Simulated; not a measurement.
# CH7NSSi: a spread of methods and bases

How do the results and run time of CH7NSSi respond when the settings are drawn wide?

Computed with an electronic-structure code, Gaussian basis. Level: the settings change from run to run.

## Step 1: The geometry

The geometry comes from an earlier relaxation with PBE0-D4 in a triple-zeta def2 set; it is a stationary point, not always the lowest conformer.

SMILES `NCS[SiH3]`, 11 atoms, charge 0, spin multiplicity 1.

Atoms are counted from 1 here; the program's logs count them from 0.

Bond lengths: N1–C2 1.438 Å, N1–H5 1.012 Å, N1–H6 1.011 Å, C2–S3 1.833 Å, C2–H7 1.091 Å, C2–H8 1.099 Å, S3–Si4 2.124 Å, Si4–H9 1.489 Å, Si4–H10 1.483 Å, Si4–H11 1.488 Å. Angles: C2–N1–H5 111.1°, C2–N1–H6 111.4°, H5–N1–H6 108.8°, N1–C2–S3 108.0°, N1–C2–H7 108.9°, N1–C2–H8 115.3°, S3–C2–H7 108.3°, S3–C2–H8 107.9°, H7–C2–H8 108.2°, C2–S3–Si4 99.2°, S3–Si4–H9 110.7°, S3–Si4–H10 106.2°, S3–Si4–H11 112.4°, H9–Si4–H10 110.4°, H9–Si4–H11 107.7°, H10–Si4–H11 109.5°.

As a file:

```csv
atom,x (Å),y (Å),z (Å)
N1,-0.8752,2.0478,0.0202
C2,-0.2303,0.8461,-0.4358
S3,0.9081,0.2779,0.8835
Si4,0.9190,-1.8018,0.4510
H5,-1.3477,2.5188,-0.7402
H6,-1.5469,1.8512,0.7505
H7,0.3615,1.0776,-1.3226
H8,-0.9063,0.0150,-0.6809
H9,-0.4643,-2.3513,0.4741
H10,1.7447,-2.4386,1.5058
H11,1.5030,-2.0995,-0.8850
```

## Step 2: BHLYP/6-31G

Set apart from the defaults: coordinates scaled by 1.12, a point charge of -1.00 e beside it.

Input file in.yaml:

```yaml
crystal:
  periodic: [false, false, false]
  atoms:
    - {symbol: N, position_ang: [-0.980234, 2.293546, 0.022670]}
    - {symbol: C, position_ang: [-0.257961, 0.947635, -0.488145]}
    - {symbol: S, position_ang: [1.017080, 0.311251, 0.989523]}
    - {symbol: Si, position_ang: [1.029325, -2.018013, 0.505125]}
    - {symbol: H, position_ang: [-1.509465, 2.821021, -0.829006]}
    - {symbol: H, position_ang: [-1.732566, 2.073294, 0.840526]}
    - {symbol: H, position_ang: [0.404923, 1.206860, -1.481354]}
    - {symbol: H, position_ang: [-1.015015, 0.016770, -0.762614]}
    - {symbol: H, position_ang: [-0.519990, -2.633433, 0.530981]}
    - {symbol: H, position_ang: [1.954059, -2.731203, 1.686498]}
    - {symbol: H, position_ang: [1.683316, -2.351456, -0.991244]}
basis:
  gaussian: {orbitals: 6-31G, point_charges: [{charge: -1.00, position_ang: [6.349, -0.957, -0.895]}]}
hamiltonian: {xc: {name: BHLYP}}
```

The run is started by

```sh
dft run in.yaml --threads 4 --pin off --events-out ev --progress --plain --max-ram 10444MiB
```

The log of the run:

```text
Functional definition: BHLYP
  name "BHLYP"
  cite "Becke, J. Chem. Phys. 98, 1372 (1993) doi:10.1063/1.464304"
  cite "Becke, Phys. Rev. A 38, 3098 (1988) doi:10.1103/PhysRevA.38.3098"
  cite "Lee, Yang & Parr, Phys. Rev. B 37, 785 (1988) doi:10.1103/PhysRevB.37.785"
  parameter a = 0.5
  exchange = (1 - a)*b88_x + a*exact_x
  correlation = lyp_c
763 factors; integrals over basis functions are off by at most 2.2e-4 eV
mean field evaluation 1: about -21343.4123 eV, gradient 3.3e1 eV
mean field evaluation 2: about -21342.8659 eV, gradient 3.6e1 eV
mean field evaluation 4: about -21345.9994 eV, gradient 1.1e0 eV
mean field evaluation 8: about -21345.9933 eV, gradient 2.1e-2 eV
mean field -21345.99330760 eV, -784.4507852203 hartree, gradient 3.8e-5 eV, S^2 0.000000; 0 other end points of the search recorded, 0 dependent functions left out
reference -21345.99348215 eV, -784.4507916349 hartree; 25, 25 occupied and 33, 33 virtual orbitals, 763 factors
Total energy: -21345.99348215 eV, -784.4507916349 hartree
```

It took 0.6 s on 4 threads of Intel Xeon at 2.60GHz, shared host.

## Step 3: B2PLYP/STO-3G

Input file in.yaml:

```yaml
crystal:
  periodic: [false, false, false]
  atoms:
    - {symbol: N, position_ang: [-0.875209, 2.047809, 0.020241]}
    - {symbol: C, position_ang: [-0.230322, 0.846103, -0.435844]}
    - {symbol: S, position_ang: [0.908107, 0.277902, 0.883503]}
    - {symbol: Si, position_ang: [0.919040, -1.801797, 0.451004]}
    - {symbol: H, position_ang: [-1.347737, 2.518769, -0.740184]}
    - {symbol: H, position_ang: [-1.546934, 1.851156, 0.750470]}
    - {symbol: H, position_ang: [0.361538, 1.077554, -1.322638]}
    - {symbol: H, position_ang: [-0.906263, 0.014973, -0.680906]}
    - {symbol: H, position_ang: [-0.464277, -2.351279, 0.474090]}
    - {symbol: H, position_ang: [1.744696, -2.438574, 1.505802]}
    - {symbol: H, position_ang: [1.502961, -2.099515, -0.885039]}
basis:
  gaussian: {orbitals: STO-3G}
hamiltonian: {xc: {name: B2PLYP}}
```

Launched as before.

The log of the run, shortened:

```text
Functional definition: B2PLYP
  name "B2PLYP"
  cite "Grimme, J. Chem. Phys. 124, 034108 (2006) doi:10.1063/1.2148954"
  cite "Becke, Phys. Rev. A 38, 3098 (1988) doi:10.1103/PhysRevA.38.3098"
  cite "Lee, Yang & Parr, Phys. Rev. B 37, 785 (1988) doi:10.1103/PhysRevB.37.785"
[...]
430 factors; integrals over basis functions are off by at most 4.0e-5 eV
[...]
mean field -21095.23511570 eV, -775.2355916380 hartree, gradient 7.3e-6 eV, S^2 0.000000; 0 other end points of the search recorded, 0 dependent functions left out
12 core orbitals not correlated: weight in the atoms' cores, before any rotation towards them, 1.000 or more for the frozen orbitals, at most 0.000 for the correlated occupied ones
reference -21095.23524236 eV, -775.2355962926 hartree; 13, 13 occupied and 10, 10 virtual orbitals, 430 factors
second order -5.49000143 eV of doubles, -0.00000000 eV of singles
Total energy: -21096.71754274 eV, -775.2900698271 hartree
```

Wall time 0.45 s (4 threads of Intel Xeon at 2.60GHz, shared host).

## Step 4: PBE0-DH/def2-SVP

Options: coordinates scaled by 0.96, the search for lower states set to full.

Input file in.yaml:

```yaml
crystal:
  periodic: [false, false, false]
  atoms:
    - {symbol: N, position_ang: [-0.840201, 1.965897, 0.019431]}
    - {symbol: C, position_ang: [-0.221110, 0.812259, -0.418410]}
    - {symbol: S, position_ang: [0.871783, 0.266786, 0.848163]}
    - {symbol: Si, position_ang: [0.882278, -1.729726, 0.432964]}
    - {symbol: H, position_ang: [-1.293827, 2.418018, -0.710577]}
    - {symbol: H, position_ang: [-1.485057, 1.777110, 0.720451]}
    - {symbol: H, position_ang: [0.347077, 1.034452, -1.269732]}
    - {symbol: H, position_ang: [-0.870012, 0.014374, -0.653670]}
    - {symbol: H, position_ang: [-0.445706, -2.257228, 0.455127]}
    - {symbol: H, position_ang: [1.674908, -2.341031, 1.445570]}
    - {symbol: H, position_ang: [1.442843, -2.015534, -0.849638]}
basis:
  gaussian: {orbitals: def2-SVP}
hamiltonian: {xc: {name: PBE0-DH}}
scf: {lower_state_search: full}
output: {forces: true}
```

Same command.

The log of the run, shortened:

```text
Functional definition: PBE0-DH
  name "PBE0-DH"
  cite "Brémond & Adamo, J. Chem. Phys. 135, 024106 (2011) doi:10.1063/1.3604569"
  cite "Perdew, Burke & Ernzerhof, Phys. Rev. Lett. 77, 3865 (1996) doi:10.1103/PhysRevLett.77.3865"
[...]
971 factors; integrals over basis functions are off by at most 1.2e-3 eV
[...]
mean field -21331.93208226 eV, -783.9340447202 hartree, gradient 6.8e-6 eV, S^2 0.000000; 0 other end points of the search recorded, 0 dependent functions left out
12 core orbitals not correlated: weight in the atoms' cores, before any rotation towards them, 1.000 or more for the frozen orbitals, at most 0.000 for the correlated occupied ones
reference -21331.93210015 eV, -783.9340453775 hartree; 13, 13 occupied and 74, 74 virtual orbitals, 971 factors
second order -18.35762430 eV of doubles, -0.00000000 eV of singles
[...]
Atom 1 at    -0.221110     0.812259    -0.418410 Å, force     0.256547    -0.096643     0.373423 eV/Å
Atom 2 at     0.871783     0.266786     0.848163 Å, force     1.181538     1.121275     1.624651 eV/Å
Atom 3 at     0.882278    -1.729726     0.432964 Å, force     0.066345    -0.514153    -0.055814 eV/Å
Atom 4 at    -1.293827     2.418018    -0.710577 Å, force    -1.016465     1.166690    -1.581378 eV/Å
Atom 5 at    -1.485057     1.777110     0.720451 Å, force    -1.454099    -0.296198     1.667019 eV/Å
Atom 6 at     0.347077     1.034452    -1.269732 Å, force     1.037773     0.319198    -1.700072 eV/Å
Atom 7 at    -0.870012     0.014374    -0.653670 Å, force    -1.199079    -1.474621    -0.585468 eV/Å
Atom 8 at    -0.445706    -2.257228     0.455127 Å, force    -1.221347    -0.535369     0.009754 eV/Å
Atom 9 at     1.674908    -2.341031     1.445570 Å, force     0.741109    -0.621636     0.930732 eV/Å
Atom 10 at     1.442843    -2.015534    -0.849638 Å, force     0.511230    -0.312727    -1.198322 eV/Å
Dipole moment:    -0.430512    -0.046925    -0.328632 e Å
```

Run time: 2.4 s. Hardware: 4 threads of Intel Xeon at 2.60GHz, shared host.

Largest force 2.301 eV/Å, dipole 2.61 D.

## Step 5: PBE-QIDH/cc-pVTZ

Options: multiplicity 3.

Input file in.yaml:

```yaml
crystal:
  periodic: [false, false, false]
  atoms:
    - {symbol: N, position_ang: [-0.875209, 2.047809, 0.020241]}
    - {symbol: C, position_ang: [-0.230322, 0.846103, -0.435844]}
    - {symbol: S, position_ang: [0.908107, 0.277902, 0.883503]}
    - {symbol: Si, position_ang: [0.919040, -1.801797, 0.451004]}
    - {symbol: H, position_ang: [-1.347737, 2.518769, -0.740184]}
    - {symbol: H, position_ang: [-1.546934, 1.851156, 0.750470]}
    - {symbol: H, position_ang: [0.361538, 1.077554, -1.322638]}
    - {symbol: H, position_ang: [-0.906263, 0.014973, -0.680906]}
    - {symbol: H, position_ang: [-0.464277, -2.351279, 0.474090]}
    - {symbol: H, position_ang: [1.744696, -2.438574, 1.505802]}
    - {symbol: H, position_ang: [1.502961, -2.099515, -0.885039]}
basis:
  gaussian: {orbitals: cc-pVTZ}
magnetization: {spin_polarized: true, initial_magnetization: 2}
hamiltonian: {xc: {name: PBE-QIDH}}
```

Launched as before.

The log of the run, shortened:

```text
Functional definition: PBE-QIDH
  name "PBE-QIDH"
  cite "Brémond, Sancho-García, Pérez-Jiménez & Adamo, J. Chem. Phys. 141, 031101 (2014) doi:10.1063/1.4890314"
  cite "Perdew, Burke & Ernzerhof, Phys. Rev. Lett. 77, 3865 (1996) doi:10.1103/PhysRevLett.77.3865"
[...]
1286 factors; integrals over basis functions are off by at most 9.2e-4 eV
[...]
mean field -21328.42568329 eV, -783.8051869346 hartree, gradient 7.3e-6 eV, S^2 2.016618; 4 other end points of the search recorded, 0 dependent functions left out
12 core orbitals not correlated: weight in the atoms' cores, before any rotation towards them, 1.000 or more for the frozen orbitals, at most 0.000 for the correlated occupied ones
reference -21328.42569704 eV, -783.8051874400 hartree; 14, 12 occupied and 200, 202 virtual orbitals, 1286 factors
second order -21.10520656 eV of doubles, -0.00000000 eV of singles
Total energy: -21335.46076589 eV, -784.0637214517 hartree
```

Run time: 9 s. Hardware: 4 threads of Intel Xeon at 2.60GHz, shared host; peak memory 0.68 GiB.

⟨S²⟩ 2.017.

## Step 6: r2SCAN50/def2-SVPD

This run has charge +1, multiplicity 2, restricted open-shell orbitals, coordinates scaled by 1.25, finite nuclei, D4 dispersion, high accuracy.

Input file in.yaml:

```yaml
crystal:
  periodic: [false, false, false]
  atoms:
    - {symbol: N, position_ang: [-1.094011, 2.559761, 0.025301]}
    - {symbol: C, position_ang: [-0.287903, 1.057629, -0.544805]}
    - {symbol: S, position_ang: [1.135134, 0.347378, 1.104379]}
    - {symbol: Si, position_ang: [1.148800, -2.252247, 0.563755]}
    - {symbol: H, position_ang: [-1.684671, 3.148461, -0.925230]}
    - {symbol: H, position_ang: [-1.933668, 2.313945, 0.938088]}
    - {symbol: H, position_ang: [0.451923, 1.346942, -1.653297]}
    - {symbol: H, position_ang: [-1.132829, 0.018717, -0.851132]}
    - {symbol: H, position_ang: [-0.580346, -2.939099, 0.592613]}
    - {symbol: H, position_ang: [2.180870, -3.048218, 1.882252]}
    - {symbol: H, position_ang: [1.878701, -2.624393, -1.106299]}
basis:
  gaussian: {orbitals: def2-SVPD, nuclear_model: gaussian}
total_charge: 1
magnetization: {spin_polarized: false, initial_magnetization: 1}
hamiltonian: {xc: {name: r2SCAN50}, dispersion: d4}
accuracy: high
```

Same command.

The log of the run, shortened:

```text
Functional definition: r2SCAN50
  name "r2SCAN50"
  cite "Bursch, Neugebauer, Ehlert & Grimme, J. Chem. Phys. 156, 134105 (2022) doi:10.1063/5.0086040"
  cite "Furness, Kaplan, Ning, Perdew & Sun, J. Phys. Chem. Lett. 11, 8208 (2020) doi:10.1021/acs.jpclett.0c02405"
  cite "Furness, Kaplan, Ning, Perdew & Sun, J. Phys. Chem. Lett. 11, 9248 (2020) doi:10.1021/acs.jpclett.0c03077"
  parent r2scan
[...]
3069 factors; integrals over basis functions are off by at most 3.8e-9 eV
[...]
mean field -21324.10166609 eV, -783.6462822336 hartree, gradient 5.1e-8 eV, S^2 0.750000; 4 other end points of the search recorded, 0 dependent functions left out
reference -21324.10167179 eV, -783.6462824431 hartree; 25, 24 occupied and 122, 123 virtual orbitals, 3069 factors
Total energy: -21324.17328822 eV, -783.6489142982 hartree
```

Wall time 16 s (4 threads of Intel Xeon at 2.60GHz, shared host); peak memory 1.1 GiB.

[end of part 1 of 2]
